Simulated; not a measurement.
# C (Diamond): a point defect seen from the nuclei (Ti on a C site), part 2 of 3

Aim: the field gradients at and around a point defect: Ti on a C site in C (Diamond), cell charge 0. The cell is a supercell built from a COD entry. Planned: a single point, then a relaxation, then a check of n_extra_bands.

DFT, PBE, plane-wave PAW, default files, scalar-relativistic, as far as a step names no other. The steps go on from the part before.

**3. Ions relaxed**

Edit input.yaml of step 2 so:

```diff
@@ -72,5 +72,4 @@
   efg: { quadrupole_moments_barn: { Ti: 0.247 }, contact_densities: true }
-  write_density: true
-  write_potential: true
-  elf: true
-  volumetric_format: npy
+relax:
+  f_tol: 0.03
+  max_steps: 40
```

Started as:

```sh
$ dft run input.yaml --threads 1 --pin off --max-ram 3072MiB --backend cpu --events-out ev --progress --plain --runs-dir out
```

Output:

```text
Warning: output.stress: scf.convergence.dr2_threshold = 1e-7 eV (the SCF's general default) is looser than the 5.4e-9 eV advised for a printed stress (1e-10 eV for each atom of the cell: 54). What an SCF threshold leaves in a stress goes as its square root, and in the free energy as the threshold itself, and one threshold admits the most on a small cell: of the crystals measured, under no hybrid functional and no lock of the moments, on runs that ended without the residual-converged pass, on stresses that held no estimate of that error, the worst erred by over 100 MPa in a component at 1e-7 eV an atom and by under 5 at 1e-10. Every solve of this run answers to scf.convergence.dr2_threshold, and the tensor of one is reported: a single SCF on the reported geometry and on this run's grids (its basis.xc_grid and basis.ecutrho_ratio typed), with scf.convergence.dr2_threshold at 5.4e-9 eV or tighter, prints it and tightens no other solve. Else set scf.convergence.dr2_threshold to 5.4e-9 eV or tighter. The threshold is an SCF's pass mark: one that does not reach it within its budget of iterations ends unconverged, or closes short of it on a stop that the run arms, and scf.convergence.dr2_threshold's page says what that costs each kind of run
Warning: RAYON_NUM_THREADS=1 ignored (pool sized by the plan → 1); use --threads N
[... 9 set-up lines as earlier in the session ...]
Crystal: 54 atoms, lattice volume = 306.280 Å³
Basis set: ecut = 420 eV, 5961 PW (Γ), exchange–correlation on 108×108×108 points (8 copies of the dense FFT grid, shifted against one another)
Bands: 166, of which v1, the nominal top of the filled ones, is band 112 counted from 1 (111 counted from 0)
[... 2 set-up lines as earlier in the session ...]
k-points: 4 of 27 (time reversal used)
[... 8 set-up lines as earlier in the session ...]
SCF iter   1: F=—  HF=-15772.361790 eV  |F-HF|=—  |Δ(HF+E_count)|=         —  Δρ=1.20e-2  dr2=2.25e-1  ethr=1.77e-3  ⟨swp⟩=6.0  Hψ=2787  notcnv=0  defer=63
preconditioner: auto → Resta (q_TF=auto, 2.590 Å⁻¹)  ε∞=4.4  [insulator: Δε(μ)=2.149 eV  Ē_g=17.169 eV  σ=0.010 eV  W_gap=1.00  n_scr=88 (ndim 8)  ℏωp=31.6 eV  f_vac=0.000  D(μ)=0.00/eV (n_scr^D=0)  ε∞_Penn≈4.4]
SCF iter   2: F=—  HF=-15772.349619 eV  |F-HF|=—  |Δ(HF+E_count)|=   1.22e-2  Δρ=6.30e-3  dr2=6.13e-2  ethr=1.01e-4  ⟨swp⟩=3.0  Hψ=1240  notcnv=0  defer=192
SCF iter   3: F=—  HF=-15772.352941 eV  |F-HF|=—  |Δ(HF+E_count)|=   3.32e-3  Δρ=7.75e-4  dr2=1.28e-3  ethr=2.74e-5  ⟨swp⟩=2.2  Hψ=945  notcnv=0  defer=192
SCF iter   4: F=—  HF=-15772.353124 eV  |F-HF|=—  |Δ(HF+E_count)|=   1.83e-4  Δρ=1.59e-4  dr2=5.82e-5  ethr=5.73e-7  ⟨swp⟩=2.0  Hψ=925  notcnv=0  defer=192
iter 5 did not close the SCF: its close was put off for the readings that it lacked (scf_convergence_deferred on its scf_iter line)
SCF iter   5: F=-15772.353156 eV  HF=-15772.353155 eV  |F-HF|=7.63e-7  |Δ(HF+E_count)|=   3.10e-5  Δρ=2.68e-5  dr2=1.46e-6  ethr=2.60e-8  ⟨swp⟩=2.0  Hψ=917  notcnv=0  defer=192
SCF iter   6: F=-15772.353156 eV  HF=-15772.353156 eV  |F-HF|=1.10e-8  |Δ(HF+E_count)|=   1.01e-6  Δρ=4.28e-6  dr2=4.53e-8  ethr=6.53e-10  ⟨swp⟩=2.0  Hψ=1600  notcnv=0
SCF 1 converged in 6 iterations: F = -15772.353156 eV  dr2 = 4.53e-8
relax step   1: F+E_penalty+E_count = -15772.35315613 eV  Δ(F+E_penalty+E_count) = +0.000e0 eV  max|allowed force component| = 1.164e1 eV/Å  Δτ_max = 0.0000 Å  (6 SCF iters, dr2 threshold 2.25e-5 eV, accepted)
Initial density: handed on by an earlier stage of this run
Initial wavefunctions: those handed on with the density
iter 1 solved again at ethr=2.12e-3 eV; its pass at ethr=3.10e-3 eV (dr2=4.75e0 eV) is discarded
SCF iter   1: F=—  HF=-15781.580067 eV  |F-HF|=—  |Δ(HF+E_count)|=         —  Δρ=3.23e-2  dr2=4.78e0  ethr=2.12e-3  ⟨swp⟩=1.0  Hψ=2359  notcnv=0  defer=180
preconditioner: auto → Resta (q_TF=auto, 2.590 Å⁻¹)  ε∞=4.4  [insulator: Δε(μ)=2.945 eV  Ē_g=17.192 eV  σ=0.010 eV  W_gap=1.00  n_scr=88 (ndim 8)  ℏωp=31.6 eV  f_vac=0.000  D(μ)=0.00/eV (n_scr^D=0)  ε∞_Penn≈4.4]
SCF iter   2: F=—  HF=-15780.806015 eV  |F-HF|=—  |Δ(HF+E_count)|=   7.74e-1  Δρ=1.54e-2  dr2=1.28e0  ethr=2.12e-3  ⟨swp⟩=2.8  Hψ=529  notcnv=0  defer=180
SCF iter   3: F=—  HF=-15780.517665 eV  |F-HF|=—  |Δ(HF+E_count)|=   2.88e-1  Δρ=1.97e-3  dr2=1.08e-2  ethr=5.73e-4  ⟨swp⟩=3.0  Hψ=823  notcnv=0  defer=192
SCF iter   4: F=—  HF=-15780.515138 eV  |F-HF|=—  |Δ(HF+E_count)|=   2.53e-3  Δρ=4.67e-4  dr2=7.76e-4  ethr=4.83e-6  ⟨swp⟩=2.8  Hψ=1103  notcnv=0  defer=192
SCF iter   5: F=—  HF=-15780.514985 eV  |F-HF|=—  |Δ(HF+E_count)|=   1.54e-4  Δρ=1.08e-4  dr2=4.46e-5  ethr=3.46e-7  ⟨swp⟩=2.0  Hψ=936  notcnv=0  defer=192
SCF iter   6: F=-15780.514978 eV  HF=-15780.514979 eV  |F-HF|=1.14e-6  |Δ(HF+E_count)|=   5.74e-6  Δρ=2.70e-5  dr2=2.31e-6  ethr=1.99e-8  ⟨swp⟩=4.0  Hψ=1585  notcnv=0
SCF 2 converged in 6 iterations: F = -15780.514978 eV  dr2 = 2.31e-6
relax step   2: F+E_penalty+E_count = -15780.51497806 eV  Δ(F+E_penalty+E_count) = -8.162e0 eV  max|allowed force component| = 4.630e0 eV/Å  Δτ_max = 0.1497 Å  (6 SCF iters, dr2 threshold 1.00e-4 eV, accepted)
iter 1 solved again at ethr=1.98e-3 eV; its pass at ethr=3.10e-3 eV (dr2=4.43e0 eV) is discarded
SCF iter   1: F=—  HF=-15783.488518 eV  |F-HF|=—  |Δ(HF+E_count)|=         —  Δρ=3.01e-2  dr2=4.48e0  ethr=1.98e-3  ⟨swp⟩=1.0  Hψ=2363  notcnv=0  defer=192
preconditioner: auto → Resta (q_TF=auto, 2.590 Å⁻¹)  ε∞=4.4  [insulator: Δε(μ)=2.862 eV  Ē_g=17.192 eV  σ=0.010 eV  W_gap=1.00  n_scr=88 (ndim 8)  ℏωp=31.6 eV  f_vac=0.000  D(μ)=0.00/eV (n_scr^D=0)  ε∞_Penn≈4.4]
SCF iter   2: F=—  HF=-15782.789470 eV  |F-HF|=—  |Δ(HF+E_count)|=   6.99e-1  Δρ=1.48e-2  dr2=1.23e0  ethr=1.98e-3  ⟨swp⟩=2.2  Hψ=507  notcnv=0  defer=192
SCF iter   3: F=—  HF=-15782.529804 eV  |F-HF|=—  |Δ(HF+E_count)|=   2.60e-1  Δρ=2.09e-3  dr2=9.98e-3  ethr=5.49e-4  ⟨swp⟩=3.0  Hψ=797  notcnv=0  defer=195
SCF iter   4: F=—  HF=-15782.528278 eV  |F-HF|=—  |Δ(HF+E_count)|=   1.53e-3  Δρ=4.66e-4  dr2=8.04e-4  ethr=4.45e-6  ⟨swp⟩=2.8  Hψ=1063  notcnv=0  defer=195
SCF iter   5: F=—  HF=-15782.528128 eV  |F-HF|=—  |Δ(HF+E_count)|=   1.50e-4  Δρ=9.96e-5  dr2=5.11e-5  ethr=3.59e-7  ⟨swp⟩=2.0  Hψ=1023  notcnv=0  defer=195
SCF iter   6: F=-15782.528123 eV  HF=-15782.528124 eV  |F-HF|=5.18e-7  |Δ(HF+E_count)|=   4.24e-6  Δρ=2.17e-5  dr2=1.35e-6  ethr=2.28e-8  ⟨swp⟩=4.0  Hψ=1587  notcnv=0
SCF 3 converged in 6 iterations: F = -15782.528123 eV  dr2 = 1.35e-6
relax step   3: F+E_penalty+E_count = -15782.52812311 eV  Δ(F+E_penalty+E_count) = -2.013e0 eV  max|allowed force component| = 5.881e-1 eV/Å  Δτ_max = 0.1358 Å  (6 SCF iters, dr2 threshold 1.00e-4 eV, accepted)
SCF iter   1: F=—  HF=-15782.590197 eV  |F-HF|=—  |Δ(HF+E_count)|=         —  Δρ=3.30e-3  dr2=4.25e-2  ethr=4.42e-4  ⟨swp⟩=3.2  Hψ=840  notcnv=0  defer=195
preconditioner: auto → Resta (q_TF=auto, 2.590 Å⁻¹)  ε∞=4.6  [insulator: Δε(μ)=2.263 eV  Ē_g=16.546 eV  σ=0.010 eV  W_gap=1.00  n_scr=88 (ndim 8)  ℏωp=31.2 eV  f_vac=0.000  D(μ)=0.00/eV (n_scr^D=0)  ε∞_Penn≈4.6]
SCF iter   2: F=—  HF=-15782.581974 eV  |F-HF|=—  |Δ(HF+E_count)|=   8.22e-3  Δρ=1.65e-3  dr2=1.13e-2  ethr=1.90e-5  ⟨swp⟩=2.0  Hψ=876  notcnv=0  defer=195
SCF iter   3: F=—  HF=-15782.579199 eV  |F-HF|=—  |Δ(HF+E_count)|=   2.78e-3  Δρ=2.14e-4  dr2=1.67e-4  ethr=5.04e-6  ⟨swp⟩=2.2  Hψ=701  notcnv=0  defer=195
iter 4 did not close the SCF: its close was put off for the readings that it lacked (scf_convergence_deferred on its scf_iter line)
SCF iter   4: F=-15782.579141 eV  HF=-15782.579146 eV  |F-HF|=5.06e-6  |Δ(HF+E_count)|=   5.22e-5  Δρ=4.65e-5  dr2=8.47e-6  ethr=7.47e-8  ⟨swp⟩=2.5  Hψ=825  notcnv=0  defer=195
iter 5 did not close the SCF: its close was put off for the readings that it lacked (scf_convergence_deferred on its scf_iter line)
SCF iter   5: F=-15782.579146 eV  HF=-15782.579146 eV  |F-HF|=1.08e-7  |Δ(HF+E_count)|=   2.93e-7  Δρ=1.14e-5  dr2=3.10e-7  ethr=3.78e-9  ⟨swp⟩=2.0  Hψ=913  notcnv=0  defer=195
SCF iter   6: F=-15782.579146 eV  HF=-15782.579146 eV  |F-HF|=9.24e-9  |Δ(HF+E_count)|=   5.26e-9  Δρ=1.86e-6  dr2=1.53e-8  ethr=1.38e-10  ⟨swp⟩=1.0  Hψ=1527  notcnv=0
SCF 4 converged in 6 iterations: F = -15782.579146 eV  dr2 = 1.53e-8
relax step   4: F+E_penalty+E_count = -15782.57914601 eV  Δ(F+E_penalty+E_count) = -5.102e-2 eV  max|allowed force component| = 7.283e-2 eV/Å  Δτ_max = 0.0104 Å  (6 SCF iters, dr2 threshold 2.16e-5 eV, accepted)
SCF iter   1: F=—  HF=-15782.580294 eV  |F-HF|=—  |Δ(HF+E_count)|=         —  Δρ=3.15e-4  dr2=2.19e-4  ethr=2.95e-6  ⟨swp⟩=3.2  Hψ=1196  notcnv=0  defer=195
preconditioner: auto → Resta (q_TF=auto, 2.590 Å⁻¹)  ε∞=4.5  [insulator: Δε(μ)=2.320 eV  Ē_g=16.552 eV  σ=0.010 eV  W_gap=1.00  n_scr=88 (ndim 8)  ℏωp=31.2 eV  f_vac=0.000  D(μ)=0.00/eV (n_scr^D=0)  ε∞_Penn≈4.5]
SCF iter   2: F=—  HF=-15782.580255 eV  |F-HF|=—  |Δ(HF+E_count)|=   3.88e-5  Δρ=1.59e-4  dr2=5.11e-5  ethr=9.75e-8  ⟨swp⟩=1.2  Hψ=831  notcnv=0  defer=195
SCF iter   3: F=—  HF=-15782.580037 eV  |F-HF|=—  |Δ(HF+E_count)|=   2.17e-4  Δρ=1.50e-5  dr2=6.90e-7  ethr=2.28e-8  ⟨swp⟩=2.0  Hψ=792  notcnv=0  defer=195
iter 4 did not close the SCF: its close was put off for the readings that it lacked (scf_convergence_deferred on its scf_iter line)
SCF iter   4: F=-15782.580037 eV  HF=-15782.580037 eV  |F-HF|=2.17e-8  |Δ(HF+E_count)|=   2.80e-8  Δρ=3.63e-6  dr2=5.50e-8  ethr=3.08e-10  ⟨swp⟩=2.0  Hψ=873  notcnv=0  defer=195
iter 5 did not close the SCF: its close was put off for the readings that it lacked (scf_convergence_deferred on its scf_iter line)
SCF iter   5: F=-15782.580037 eV  HF=-15782.580037 eV  |F-HF|=1.33e-9  |Δ(HF+E_count)|=   1.10e-9  Δρ=7.24e-7  dr2=2.58e-9  ethr=2.45e-11  ⟨swp⟩=2.0  Hψ=861  notcnv=0  defer=195
SCF iter   6: F=-15782.580037 eV  HF=-15782.580037 eV  |F-HF|=7.28e-12  |Δ(HF+E_count)|=  6.37e-11  Δρ=9.90e-8  dr2=2.26e-11  ethr=1.15e-12  ⟨swp⟩=1.0  Hψ=1581  notcnv=0
SCF 5 converged in 6 iterations: F = -15782.580037 eV  dr2 = 2.26e-11
relax step   5: F+E_penalty+E_count = -15782.58003738 eV  Δ(F+E_penalty+E_count) = -8.914e-4 eV  max|allowed force component| = 2.039e-3 eV/Å  Δτ_max = 0.0012 Å  (6 SCF iters, accepted)
NSCF: frozen V_eff on 4 k-points
the band table was solved once a step of the walk had ended and its energy, with any forces and stress, was formed, with the checks that follow a solve (3494 applications of the Hamiltonian). They found nothing against the state; the energy, forces and stress were not computed again (output.eigenvalues in the input reference)
SCF converged after 6 iterations
Free energy (F): -15782.580037 eV
Harris-Foulkes:  -15782.580037 eV  (|F-HF|=7.28e-12)
Internal energy: -15782.580037 eV  (E = F + TS)
E sigma→0 (E₀):  -15782.580037 eV
Fermi energy:    15.397783 eV
--- Per-component energies (eV) ---
[... 14 lines left out ...]
--- Forces (eV/Å), atoms counted from 1 ---
  atom   1  Ti     0.00000000    -0.00000000    -0.00000000
  atom   2  C     -0.00021175    -0.00021175     0.00203917
  atom   3  C      0.00021175     0.00021175     0.00203917
  atom   4  C     -0.00021175     0.00203917    -0.00021175
  atom   5  C      0.00076791    -0.00076791    -0.00076791
  atom   6  C     -0.00203917     0.00021175    -0.00021175
[... 48 lines left out ...]
  max |Σ_I F_I| component: 3.34e-16 eV/Å
--- Stress (GPa, compression-positive) ---
       19.566773       0.000000       0.000000
       -0.000000      19.566773       0.000000
       -0.000000       0.000000      19.566773
  P = ⅓ Tr σ = 19.5668 GPa (195.668 kbar)
--- PAW observables at the nuclei: V_zz in 10²¹ V/m², potentials from the cell's mean, atoms counted from 1 ---
  atom   1  Ti V_zz =    -0.000000   η = 0.0000   by run symmetry: forbidden   C_q = -0.0000 MHz
            electrostatic potential = -2534.952915 V   contact ρ = 56801.891473 e/Å³
  atom   2  C  V_zz =    -0.532814   η = 0.2109   by run symmetry: allowed
            electrostatic potential = -419.780617 V   contact ρ = 866.229589 e/Å³
  atom   3  C  V_zz =    -0.532814   η = 0.2109   by run symmetry: allowed
            electrostatic potential = -419.780617 V   contact ρ = 866.229589 e/Å³
  atom   4  C  V_zz =    -0.532814   η = 0.2109   by run symmetry: allowed
            electrostatic potential = -419.780617 V   contact ρ = 866.229589 e/Å³
  atom   5  C  V_zz =    -0.053226   η = 0.0000   by run symmetry: allowed
            electrostatic potential = -419.772725 V   contact ρ = 866.399086 e/Å³
  atom   6  C  V_zz =    -0.532814   η = 0.2109   by run symmetry: allowed
            electrostatic potential = -419.780617 V   contact ρ = 866.229589 e/Å³
  atom   7  C  V_zz =    -0.532814   η = 0.2109   by run symmetry: allowed
            electrostatic potential = -419.780617 V   contact ρ = 866.229589 e/Å³
  atom   8  C  V_zz =    -0.532814   η = 0.2109   by run symmetry: allowed
            electrostatic potential = -419.780617 V   contact ρ = 866.229589 e/Å³
  atom   9  C  V_zz =    +0.011007   η = 0.0000   by run symmetry: allowed
            electrostatic potential = -419.652266 V   contact ρ = 866.311082 e/Å³
  atom  10  C  V_zz =    -0.532814   η = 0.2109   by run symmetry: allowed
            electrostatic potential = -419.780617 V   contact ρ = 866.229589 e/Å³
  atom  11  C  V_zz =    -0.053226   η = 0.0000   by run symmetry: allowed
            electrostatic potential = -419.772725 V   contact ρ = 866.399086 e/Å³
  atom  12  C  V_zz =    -0.532814   η = 0.2109   by run symmetry: allowed
            electrostatic potential = -419.780617 V   contact ρ = 866.229589 e/Å³
  atom  13  C  V_zz =    -0.053226   η = 0.0000   by run symmetry: allowed
            electrostatic potential = -419.772725 V   contact ρ = 866.399086 e/Å³
  atom  14  C  V_zz =    -0.053226   η = 0.0000   by run symmetry: allowed
            electrostatic potential = -419.772725 V   contact ρ = 866.399086 e/Å³
  atom  15  C  V_zz =    -0.028837   η = 0.0325   by run symmetry: allowed
            electrostatic potential = -419.710518 V   contact ρ = 866.308739 e/Å³
  atom  16  C  V_zz =    -0.532814   η = 0.2109   by run symmetry: allowed
            electrostatic potential = -419.780617 V   contact ρ = 866.229589 e/Å³
  atom  17  C  V_zz =    -0.028837   η = 0.0325   by run symmetry: allowed
            electrostatic potential = -419.710518 V   contact ρ = 866.308739 e/Å³
  atom  18  C  V_zz =    -0.028837   η = 0.0325   by run symmetry: allowed
            electrostatic potential = -419.710518 V   contact ρ = 866.308739 e/Å³
  atom  19  C  V_zz =    -0.532814   η = 0.2109   by run symmetry: allowed
            electrostatic potential = -419.780617 V   contact ρ = 866.229589 e/Å³
  atom  20  C  V_zz =    -0.532814   η = 0.2109   by run symmetry: allowed
            electrostatic potential = -419.780617 V   contact ρ = 866.229589 e/Å³
  atom  21  C  V_zz =    +0.011007   η = 0.0000   by run symmetry: allowed
            electrostatic potential = -419.652266 V   contact ρ = 866.311082 e/Å³
  atom  22  C  V_zz =    -0.532814   η = 0.2109   by run symmetry: allowed
            electrostatic potential = -419.780617 V   contact ρ = 866.229589 e/Å³
  atom  23  C  V_zz =    -0.028837   η = 0.0325   by run symmetry: allowed
            electrostatic potential = -419.710518 V   contact ρ = 866.308739 e/Å³
  atom  24  C  V_zz =    -0.028837   η = 0.0325   by run symmetry: allowed
            electrostatic potential = -419.710518 V   contact ρ = 866.308739 e/Å³
  atom  25  C  V_zz =    +0.011007   η = 0.0000   by run symmetry: allowed
            electrostatic potential = -419.652266 V   contact ρ = 866.311082 e/Å³
  atom  26  C  V_zz =    -0.028837   η = 0.0325   by run symmetry: allowed
            electrostatic potential = -419.710518 V   contact ρ = 866.308739 e/Å³
  atom  27  C  V_zz =    +0.011007   η = 0.0000   by run symmetry: allowed
            electrostatic potential = -419.652266 V   contact ρ = 866.311082 e/Å³
  atom  28  C  V_zz =    -4.995696   η = 0.0000   by run symmetry: allowed
            electrostatic potential = -421.829401 V   contact ρ = 866.269246 e/Å³
  atom  29  C  V_zz =    +0.385385   η = 0.6761   by run symmetry: allowed
            electrostatic potential = -419.961285 V   contact ρ = 866.534688 e/Å³
  atom  30  C  V_zz =    -4.995696   η = 0.0000   by run symmetry: allowed
            electrostatic potential = -421.829401 V   contact ρ = 866.269246 e/Å³
  atom  31  C  V_zz =    +0.385385   η = 0.6761   by run symmetry: allowed
            electrostatic potential = -419.961285 V   contact ρ = 866.534688 e/Å³
  atom  32  C  V_zz =    +0.385385   η = 0.6761   by run symmetry: allowed
            electrostatic potential = -419.961285 V   contact ρ = 866.534688 e/Å³
  atom  33  C  V_zz =    +0.221740   η = 0.6594   by run symmetry: allowed
            electrostatic potential = -419.641206 V   contact ρ = 866.384927 e/Å³
  atom  34  C  V_zz =    -4.995696   η = 0.0000   by run symmetry: allowed
            electrostatic potential = -421.829401 V   contact ρ = 866.269246 e/Å³
  atom  35  C  V_zz =    +0.221740   η = 0.6594   by run symmetry: allowed
            electrostatic potential = -419.641206 V   contact ρ = 866.384927 e/Å³
  atom  36  C  V_zz =    +0.221740   η = 0.6594   by run symmetry: allowed
            electrostatic potential = -419.641206 V   contact ρ = 866.384927 e/Å³
  atom  37  C  V_zz =    +0.385385   η = 0.6761   by run symmetry: allowed
            electrostatic potential = -419.961285 V   contact ρ = 866.534688 e/Å³
  atom  38  C  V_zz =    +0.385385   η = 0.6761   by run symmetry: allowed
            electrostatic potential = -419.961285 V   contact ρ = 866.534688 e/Å³
  atom  39  C  V_zz =    +0.221740   η = 0.6594   by run symmetry: allowed
            electrostatic potential = -419.641206 V   contact ρ = 866.384927 e/Å³
  atom  40  C  V_zz =    +0.385385   η = 0.6761   by run symmetry: allowed
            electrostatic potential = -419.961285 V   contact ρ = 866.534688 e/Å³
  atom  41  C  V_zz =    -0.055909   η = 0.0000   by run symmetry: allowed
            electrostatic potential = -419.738567 V   contact ρ = 866.306416 e/Å³
  atom  42  C  V_zz =    -0.055909   η = 0.0000   by run symmetry: allowed
            electrostatic potential = -419.738567 V   contact ρ = 866.306416 e/Å³
  atom  43  C  V_zz =    +0.221740   η = 0.6594   by run symmetry: allowed
            electrostatic potential = -419.641206 V   contact ρ = 866.384927 e/Å³
  atom  44  C  V_zz =    -0.055909   η = 0.0000   by run symmetry: allowed
            electrostatic potential = -419.738567 V   contact ρ = 866.306416 e/Å³
  atom  45  C  V_zz =    +0.221740   η = 0.6594   by run symmetry: allowed
            electrostatic potential = -419.641206 V   contact ρ = 866.384927 e/Å³
  atom  46  C  V_zz =    -4.995696   η = 0.0000   by run symmetry: allowed
            electrostatic potential = -421.829401 V   contact ρ = 866.269246 e/Å³
  atom  47  C  V_zz =    +0.221740   η = 0.6594   by run symmetry: allowed
            electrostatic potential = -419.641206 V   contact ρ = 866.384927 e/Å³
  atom  48  C  V_zz =    +0.221740   η = 0.6594   by run symmetry: allowed
            electrostatic potential = -419.641206 V   contact ρ = 866.384927 e/Å³
  atom  49  C  V_zz =    +0.221740   η = 0.6594   by run symmetry: allowed
            electrostatic potential = -419.641206 V   contact ρ = 866.384927 e/Å³
  atom  50  C  V_zz =    -0.055909   η = 0.0000   by run symmetry: allowed
            electrostatic potential = -419.738567 V   contact ρ = 866.306416 e/Å³
  atom  51  C  V_zz =    +0.221740   η = 0.6594   by run symmetry: allowed
            electrostatic potential = -419.641206 V   contact ρ = 866.384927 e/Å³
  atom  52  C  V_zz =    +0.221740   η = 0.6594   by run symmetry: allowed
            electrostatic potential = -419.641206 V   contact ρ = 866.384927 e/Å³
  atom  53  C  V_zz =    +0.221740   η = 0.6594   by run symmetry: allowed
            electrostatic potential = -419.641206 V   contact ρ = 866.384927 e/Å³
  atom  54  C  V_zz =    -0.000000   η = 0.0000   by run symmetry: forbidden
            electrostatic potential = -419.661562 V   contact ρ = 866.355554 e/Å³
--- Band table (eV) ---
[... 4 lines left out ...]
--- Relaxed structure (5 steps of the walk, 5 accepted, 0 SCFs on fresh bases) ---
  F+E_penalty+E_count = -15782.58003738 eV   max|allowed force component| = 2.039e-3 eV/Å
  atoms:
[... 54 lines left out ...]
--- Löwdin populations: 54 sites ---
  site symbol       q [e]
[... 54 lines left out ...]
  spilling = 0.003457 (of n_electrons = 224.000000)
```

It took 70 s on 1 thread of Intel Xeon Platinum 8488C (Sapphire Rapids), shared host; peak memory 0.85 GiB.

The steps of the relaxation:

```tsv
step	energy change (eV)	largest force component (eV/Å)
1	0.0000	11.639
2	-8.1618	4.630
3	-10.1750	0.588
4	-10.2260	0.073
5	-10.2269	0.002
```

Largest displacement: 0.278 Å (atom 28 and its like, C); mean 0.031 Å.

The run ends with gap on the mesh 2.32 eV, largest force 0.002 eV/Å, pressure 19.6 GPa.

What changed since step 2 (V_zz in 10²¹ V/m²):

```tsv
site	atoms	V_zz, PBE	V_zz, PBE relaxed	η, PBE	η, PBE relaxed
Ti	1	0.00	0.00	–	–
C28	28, 30, 34, …	-4.50	-5.00	0.00	0.00
C2	2, 3, 4, …	0.52	-0.53	0.08	0.21
C33	33, 35, 36, …	0.10	0.22	0.69	0.66
C15	15, 17, 18, …	-0.021	-0.029	0.64	0.03
C29	29, 31, 32, …	0.15	0.39	0.71	0.68
C5	5, 11, 13, …	0.014	-0.053	0.00	0.00
C9	9, 21, 25, …	-0.004	0.011	0.00	0.00
C41	41, 42, 44, …	-0.046	-0.056	0.00	0.00
C54	54	0.00	0.00	–	–
```

Like atoms gathered into sites:

```tsv
site	atoms	distance from the defect (Å)	V_zz (10²¹ V/m²)	η	C_Q (MHz)
Ti	1	0.00	0.00	–	0 (⁴⁹Ti)
C28	28, 30, 34, 46	1.82	-5.00	0.00	–
C2	2, 3, 4, 6, …	2.55	-0.53	0.21	–
C33	33, 35, 36, 39, …	2.96	0.22	0.66	–
C15	15, 17, 18, 23, …	3.57	-0.029	0.03	–
C29	29, 31, 32, 37, …	3.88	0.39	0.68	–
C9	9, 21, 25, 27	4.37	0.011	0.00	–
C5	5, 11, 13, 14	4.37	-0.053	0.00	–
C54	54	4.63	0.00	–	–
C41	41, 42, 44, 50	4.63	-0.056	0.00	–
```

Direction of the V_zz axis (Cartesian unit vector):

```tsv
site	atom	x	y	z
C2	2	0.70	0.70	0.10
C5	5	0.58	-0.58	-0.58
C28	28	0.58	0.58	0.58
C29	29	0.71	-0.71	0.00
C33	33	0.71	0.71	0.00
C41	41	0.58	0.58	0.58
```

The sizes of the gradients above 0.15 moved by 45 % in the median, over a factor of two at the site that moves most (small gradients counted from 0.15; C29, 0.15 to 0.39), with a change of sign at C2.

(Continued in part 3 of 3.)
